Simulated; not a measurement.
# H8InNO2Si2: a spread of methods and bases, part 2 of 2

Gaussian basis; the settings change from run to run.

### Step 7. PBEsol/def2-mTZVP

This run has a point charge of 1.00 e beside it, high accuracy.

File in.yaml:

```yaml
crystal:
  periodic: [false, false, false]
  atoms:
    - {symbol: N, position_ang: [-3.263063, 0.528801, 0.662421]}
    - {symbol: In, position_ang: [-1.335147, 0.254413, 0.222646]}
    - {symbol: O, position_ang: [-0.712833, -1.248029, -0.887735]}
    - {symbol: Si, position_ang: [0.709241, -1.930711, -1.297441]}
    - {symbol: O, position_ang: [0.095897, 1.336293, 1.034990]}
    - {symbol: Si, position_ang: [1.719762, 1.436844, 0.940162]}
    - {symbol: H, position_ang: [-3.912397, 0.187482, -0.032430]}
    - {symbol: H, position_ang: [-3.513203, 1.473989, 0.917749]}
    - {symbol: H, position_ang: [1.685918, -1.881566, -0.170200]}
    - {symbol: H, position_ang: [1.323286, -1.238974, -2.465571]}
    - {symbol: H, position_ang: [0.477177, -3.355390, -1.657897]}
    - {symbol: H, position_ang: [2.375465, 0.508701, 1.903134]}
    - {symbol: H, position_ang: [2.140149, 2.828107, 1.259185]}
    - {symbol: H, position_ang: [2.209748, 1.100040, -0.429011]}
basis:
  gaussian: {orbitals: def2-mTZVP, point_charges: [{charge: 1.00, position_ang: [5.724, 0.541, -0.089]}]}
hamiltonian: {xc: {name: PBEsol}}
accuracy: high
output: {forces: true}
```

On the command line:

```
$ dft run in.yaml --threads 4 --pin off --events-out ev --progress --plain --max-ram 11315MiB
```

Log, cut to the lines that bear on the results:

```text
Functional definition: PBEsol
  name "PBEsol"
  cite "Perdew et al., Phys. Rev. Lett. 100, 136406 (2008) doi:10.1103/PhysRevLett.100.136406"
  cite "Perdew, Burke & Ernzerhof, Phys. Rev. Lett. 77, 3865 (1996) doi:10.1103/PhysRevLett.77.3865"
  parent pbesol
[...]
3540 factors; integrals over basis functions are off by at most 1.5e-8 eV
[...]
mean field -26578.80074280 eV, -976.7529115398 hartree, gradient 2.7e-8 eV, S^2 0.000000; 0 other end points of the search recorded, 0 dependent functions left out
[...]
reference -26578.80074946 eV, -976.7529117844 hartree; 40, 40 occupied and 131, 131 virtual orbitals, 3540 factors
Total energy: -26578.80074946 eV, -976.7529117844 hartree
Atom 0 at    -3.263063     0.528801     0.662421 Å, force     0.411906    -0.317315     0.360032 eV/Å
Atom 1 at    -1.335147     0.254413     0.222646 Å, force    -0.701076    -0.024759    -0.163055 eV/Å
[...]
Atom 4 at     0.095897     1.336293     1.034990 Å, force     0.438939     0.321799     0.257852 eV/Å
Atom 5 at     1.719762     1.436844     0.940162 Å, force    -0.720789     0.131088     0.213216 eV/Å
Atom 6 at    -3.912397     0.187482    -0.032430 Å, force    -0.351513    -0.226458    -0.432590 eV/Å
Atom 7 at    -3.513203     1.473989     0.917749 Å, force    -0.128601     0.557667     0.158102 eV/Å
Atom 8 at     1.685918    -1.881566    -0.170200 Å, force     0.321817     0.038421     0.237782 eV/Å
Atom 9 at     1.323286    -1.238974    -2.465571 Å, force     0.212338     0.146067    -0.191234 eV/Å
Atom 10 at     0.477177    -3.355390    -1.657897 Å, force     0.022153    -0.192418    -0.032885 eV/Å
Atom 11 at     2.375465     0.508701     1.903134 Å, force     0.346764    -0.205706     0.133475 eV/Å
Atom 12 at     2.140149     2.828107     1.259185 Å, force     0.210813     0.198260     0.014897 eV/Å
Atom 13 at     2.209748     1.100040    -0.429011 Å, force     0.381216    -0.103806    -0.337595 eV/Å
Dipole moment:    -1.018956     0.204074    -0.068420 e Å
```

Run time: 13 s. Hardware: 4 threads of Arm Neoverse V2, shared host; peak memory 0.78 GiB.

Largest force 0.763 eV/Å, dipole 5.00 D.

### Step 8. B3LYP5/def2-SVP

Set apart from the defaults: a grid of angular degree 23.

in.yaml, as its differences from that of step 7:

```diff
@@ -18,5 +18,4 @@
 basis:
-  gaussian: {orbitals: def2-mTZVP, point_charges: [{charge: 1.00, position_ang: [5.724, 0.541, -0.089]}]}
-hamiltonian: {xc: {name: PBEsol}}
-accuracy: high
+  gaussian: {orbitals: def2-SVP, final_grid: {core_spheres: 8, valence_spheres: 7, degree: 23}}
+hamiltonian: {xc: {name: B3LYP5}}
 output: {forces: true}
```

Same command.

Log, cut to the lines that bear on the results:

```text
Functional definition: B3LYP5
  name "B3LYP5"
  cite "Stephens, Devlin, Chabalowski & Frisch, J. Phys. Chem. 98, 11623 (1994) doi:10.1021/j100096a001"
  cite "Becke, Phys. Rev. A 38, 3098 (1988) doi:10.1103/PhysRevA.38.3098"
  cite "Lee, Yang & Parr, Phys. Rev. B 37, 785 (1988) doi:10.1103/PhysRevB.37.785"
  cite "Vosko, Wilk & Nusair, Can. J. Phys. 58, 1200 (1980) doi:10.1139/p80-159"
[...]
1477 factors; integrals over basis functions are off by at most 1.1e-3 eV
[...]
mean field -26631.22045775 eV, -978.6793005328 hartree, gradient 3.0e-5 eV, S^2 0.000000; 0 other end points of the search recorded, 0 dependent functions left out
[...]
reference -26631.22074897 eV, -978.6793112349 hartree; 40, 40 occupied and 104, 104 virtual orbitals, 1477 factors
Total energy: -26631.22074897 eV, -978.6793112349 hartree
[...]
Atom 4 at     0.095897     1.336293     1.034990 Å, force    -0.421202     0.269889     0.288708 eV/Å
Atom 5 at     1.719762     1.436844     0.940162 Å, force     0.770229     0.116844     0.028487 eV/Å
Atom 6 at    -3.912397     0.187482    -0.032430 Å, force    -0.269084    -0.136195    -0.244729 eV/Å
Atom 7 at    -3.513203     1.473989     0.917749 Å, force    -0.116419     0.346339     0.115891 eV/Å
Atom 8 at     1.685918    -1.881566    -0.170200 Å, force     0.095502    -0.023977     0.070239 eV/Å
Atom 9 at     1.323286    -1.238974    -2.465571 Å, force     0.075297     0.025443    -0.098333 eV/Å
Atom 10 at     0.477177    -3.355390    -1.657897 Å, force     0.021624    -0.119553    -0.035258 eV/Å
Atom 11 at     2.375465     0.508701     1.903134 Å, force     0.087670    -0.056802     0.071158 eV/Å
Atom 12 at     2.140149     2.828107     1.259185 Å, force     0.071610     0.101482     0.018384 eV/Å
Atom 13 at     2.209748     1.100040    -0.429011 Å, force     0.070673    -0.007487    -0.096450 eV/Å
Dipole moment:    -0.568890     0.242398    -0.087171 e Å
```

Run time: 2.4 s. Hardware: 4 threads of Arm Neoverse V2, shared host; peak memory 0.39 GiB.

Largest force 0.780 eV/Å, dipole 3.00 D.

### Step 9. MP2/def2-TZVPP

Options: atoms shaken by 0.08 Å, a grid of angular degree 11, finite nuclei, correlated electrons set to all.

File in.yaml:

```yaml
crystal:
  periodic: [false, false, false]
  atoms:
    - {symbol: N, position_ang: [-3.266068, 0.467600, 0.651550]}
    - {symbol: In, position_ang: [-1.247792, 0.315064, 0.180385]}
    - {symbol: O, position_ang: [-0.671295, -1.254541, -0.906283]}
    - {symbol: Si, position_ang: [0.705685, -2.061306, -1.297738]}
    - {symbol: O, position_ang: [0.049963, 1.254705, 1.015544]}
    - {symbol: Si, position_ang: [1.681557, 1.430956, 0.931152]}
    - {symbol: H, position_ang: [-4.033198, 0.087995, -0.089797]}
    - {symbol: H, position_ang: [-3.599106, 1.567383, 0.965012]}
    - {symbol: H, position_ang: [1.720008, -2.048318, -0.153601]}
    - {symbol: H, position_ang: [1.327238, -1.275670, -2.388802]}
    - {symbol: H, position_ang: [0.484572, -3.204361, -1.690057]}
    - {symbol: H, position_ang: [2.330786, 0.467454, 1.904007]}
    - {symbol: H, position_ang: [2.242602, 2.666428, 1.381272]}
    - {symbol: H, position_ang: [2.270793, 1.014054, -0.422068]}
basis:
  gaussian: {orbitals: def2-TZVPP, final_grid: {core_spheres: 5, valence_spheres: 4, degree: 11}, nuclear_model: gaussian}
hamiltonian: {xc: {name: HF}}
correlation: {method: mp2, electrons: all}
```

Launched as before.

Log:

```text
Functional definition: HF
  name "HF"
  cite "Fock, Z. Phys. 61, 126 (1930) doi:10.1007/BF01340294"
  parent pbe
  exchange = exact_x
  correlation = 0
2168 factors; integrals over basis functions are off by at most 1.2e-3 eV
mean field evaluation 1: about -26551.9832 eV, gradient 6.3e1 eV
mean field evaluation 2: about -26552.2494 eV, gradient 6.4e1 eV
mean field evaluation 4: about -26559.9694 eV, gradient 4.5e0 eV
mean field evaluation 8: about -26560.0647 eV, gradient 4.7e-1 eV
mean field evaluation 16: about -26560.0656 eV, gradient 2.3e-6 eV
mean field -26560.06562289 eV, -976.0644085822 hartree, gradient 2.3e-6 eV, S^2 0.000000; 0 other end points of the search recorded, 0 dependent functions left out
reference -26560.06562289 eV, -976.0644085822 hartree; 40, 40 occupied and 299, 299 virtual orbitals, 2168 factors
second order -45.10980319 eV of doubles, -0.00000000 eV of singles
Total energy: -26605.17542608 eV, -977.7221632729 hartree
```

Wall time 14 s (4 threads of Arm Neoverse V2, shared host); peak memory 1.2 GiB.

### Step 10. LC-wPBE/def2-TZVPD

File in.yaml:

```yaml
crystal:
  periodic: [false, false, false]
  atoms:
    - {symbol: N, position_ang: [-3.263063, 0.528801, 0.662421]}
    - {symbol: In, position_ang: [-1.335147, 0.254413, 0.222646]}
    - {symbol: O, position_ang: [-0.712833, -1.248029, -0.887735]}
    - {symbol: Si, position_ang: [0.709241, -1.930711, -1.297441]}
    - {symbol: O, position_ang: [0.095897, 1.336293, 1.034990]}
    - {symbol: Si, position_ang: [1.719762, 1.436844, 0.940162]}
    - {symbol: H, position_ang: [-3.912397, 0.187482, -0.032430]}
    - {symbol: H, position_ang: [-3.513203, 1.473989, 0.917749]}
    - {symbol: H, position_ang: [1.685918, -1.881566, -0.170200]}
    - {symbol: H, position_ang: [1.323286, -1.238974, -2.465571]}
    - {symbol: H, position_ang: [0.477177, -3.355390, -1.657897]}
    - {symbol: H, position_ang: [2.375465, 0.508701, 1.903134]}
    - {symbol: H, position_ang: [2.140149, 2.828107, 1.259185]}
    - {symbol: H, position_ang: [2.209748, 1.100040, -0.429011]}
basis:
  gaussian: {orbitals: def2-TZVPD}
hamiltonian: {xc: {name: LC-wPBE}}
output: {forces: true}
```

Launched as before.

Log, cut to the lines that bear on the results:

```text
Functional definition: LC-wPBE
  name "LC-wPBE"
  cite "Vydrov & Scuseria, J. Chem. Phys. 125, 234109 (2006) doi:10.1063/1.2409292"
  cite "Heyd & Scuseria, J. Chem. Phys. 120, 7274 (2004) doi:10.1063/1.1668634"
  cite "Ernzerhof & Perdew, J. Chem. Phys. 109, 3313 (1998) doi:10.1063/1.476928"
  cite "Perdew, Burke & Ernzerhof, Phys. Rev. Lett. 77, 3865 (1996) doi:10.1103/PhysRevLett.77.3865"
  parent pbe
[...]
1936 factors; their error is unknown
902 factors; integrals over basis functions are off by at most 2.7e-5 eV
[...]
mean field -26642.39373709 eV, -979.0899109750 hartree, gradient 5.9e-5 eV, S^2 0.000000; 0 other end points of the search recorded, 0 dependent functions left out
[...]
reference -26642.39373710 eV, -979.0899109754 hartree; 40, 40 occupied and 291, 291 virtual orbitals, 1936 factors
Total energy: -26642.39373710 eV, -979.0899109754 hartree
[...]
Atom 4 at     0.095897     1.336293     1.034990 Å, force    -0.099078    -0.147227    -0.151968 eV/Å
Atom 5 at     1.719762     1.436844     0.940162 Å, force     0.054671     0.060455     0.041214 eV/Å
Atom 6 at    -3.912397     0.187482    -0.032430 Å, force    -0.020169    -0.008757     0.074582 eV/Å
Atom 7 at    -3.513203     1.473989     0.917749 Å, force    -0.033614    -0.062031     0.037169 eV/Å
Atom 8 at     1.685918    -1.881566    -0.170200 Å, force    -0.063330     0.001526    -0.052967 eV/Å
Atom 9 at     1.323286    -1.238974    -2.465571 Å, force    -0.037372    -0.034265     0.064026 eV/Å
Atom 10 at     0.477177    -3.355390    -1.657897 Å, force     0.019821     0.079969     0.019527 eV/Å
Atom 11 at     2.375465     0.508701     1.903134 Å, force    -0.041452     0.049651    -0.052619 eV/Å
Atom 12 at     2.140149     2.828107     1.259185 Å, force    -0.016919    -0.080423    -0.019163 eV/Å
Atom 13 at     2.209748     1.100040    -0.429011 Å, force    -0.039755     0.018648     0.069382 eV/Å
Dipole moment:    -0.508972     0.234240    -0.100938 e Å
```

It took 11 s on 4 threads of Arm Neoverse V2, shared host; peak memory 1.2 GiB.

Largest force 0.396 eV/Å, dipole 2.73 D.

### Step 11. The runs in one table

```csv
level,charge,multiplicity,geometry,functions,energy (eV),time
LC-wPBE/def2-mTZVP,0,1,scaled,171,-26637.735,11 s
BLYP/def2-SVP,0,1,relaxed,144,-26633.270,3.4 s
wB97M-V/def2-TZVPD,0,1,shaken,331,-26644.822,38 s
wB97X/def2-TZVPD,0,1,relaxed,331,-26649.180,21 s
HF/def2-mTZVPP,0,1,relaxed,202,-26561.669,4.1 s
PBEsol/def2-mTZVP,0,1,"relaxed, point charge",171,-26578.801,13 s
B3LYP5/def2-SVP,0,1,relaxed,144,-26631.221,2.4 s
MP2/def2-TZVPP,0,1,shaken,339,-26605.175,14 s
LC-wPBE/def2-TZVPD,0,1,relaxed,331,-26642.394,11 s
```

### Step 12. Outcome

This closing draws on all 2 parts.

```
                                         quantity                     value
                                             runs                         9
                                         quickest    B3LYP5/def2-SVP, 2.4 s
                                          slowest  wB97M-V/def2-TZVPD, 38 s
spread of total energies, same state and geometry                   87.5 eV
                  dipole, same state and geometry            2.54 to 3.00 D
```

In words: wB97M-V/def2-TZVPD took 16 times as long as B3LYP5/def2-SVP. The jobs differ in tasks and options as well as level. The totals spread over 88 eV; they can't be compared across methods or bases. At the PBE0-D4/def2-TZVP geometry and in the same state, the sound runs without point charges leave forces up to 0.84 eV/Å (HF/def2-mTZVPP), against 3.2 eV/Å where the atoms were moved. At that geometry and state the dipole changes by 18 % between the lowest and highest value.
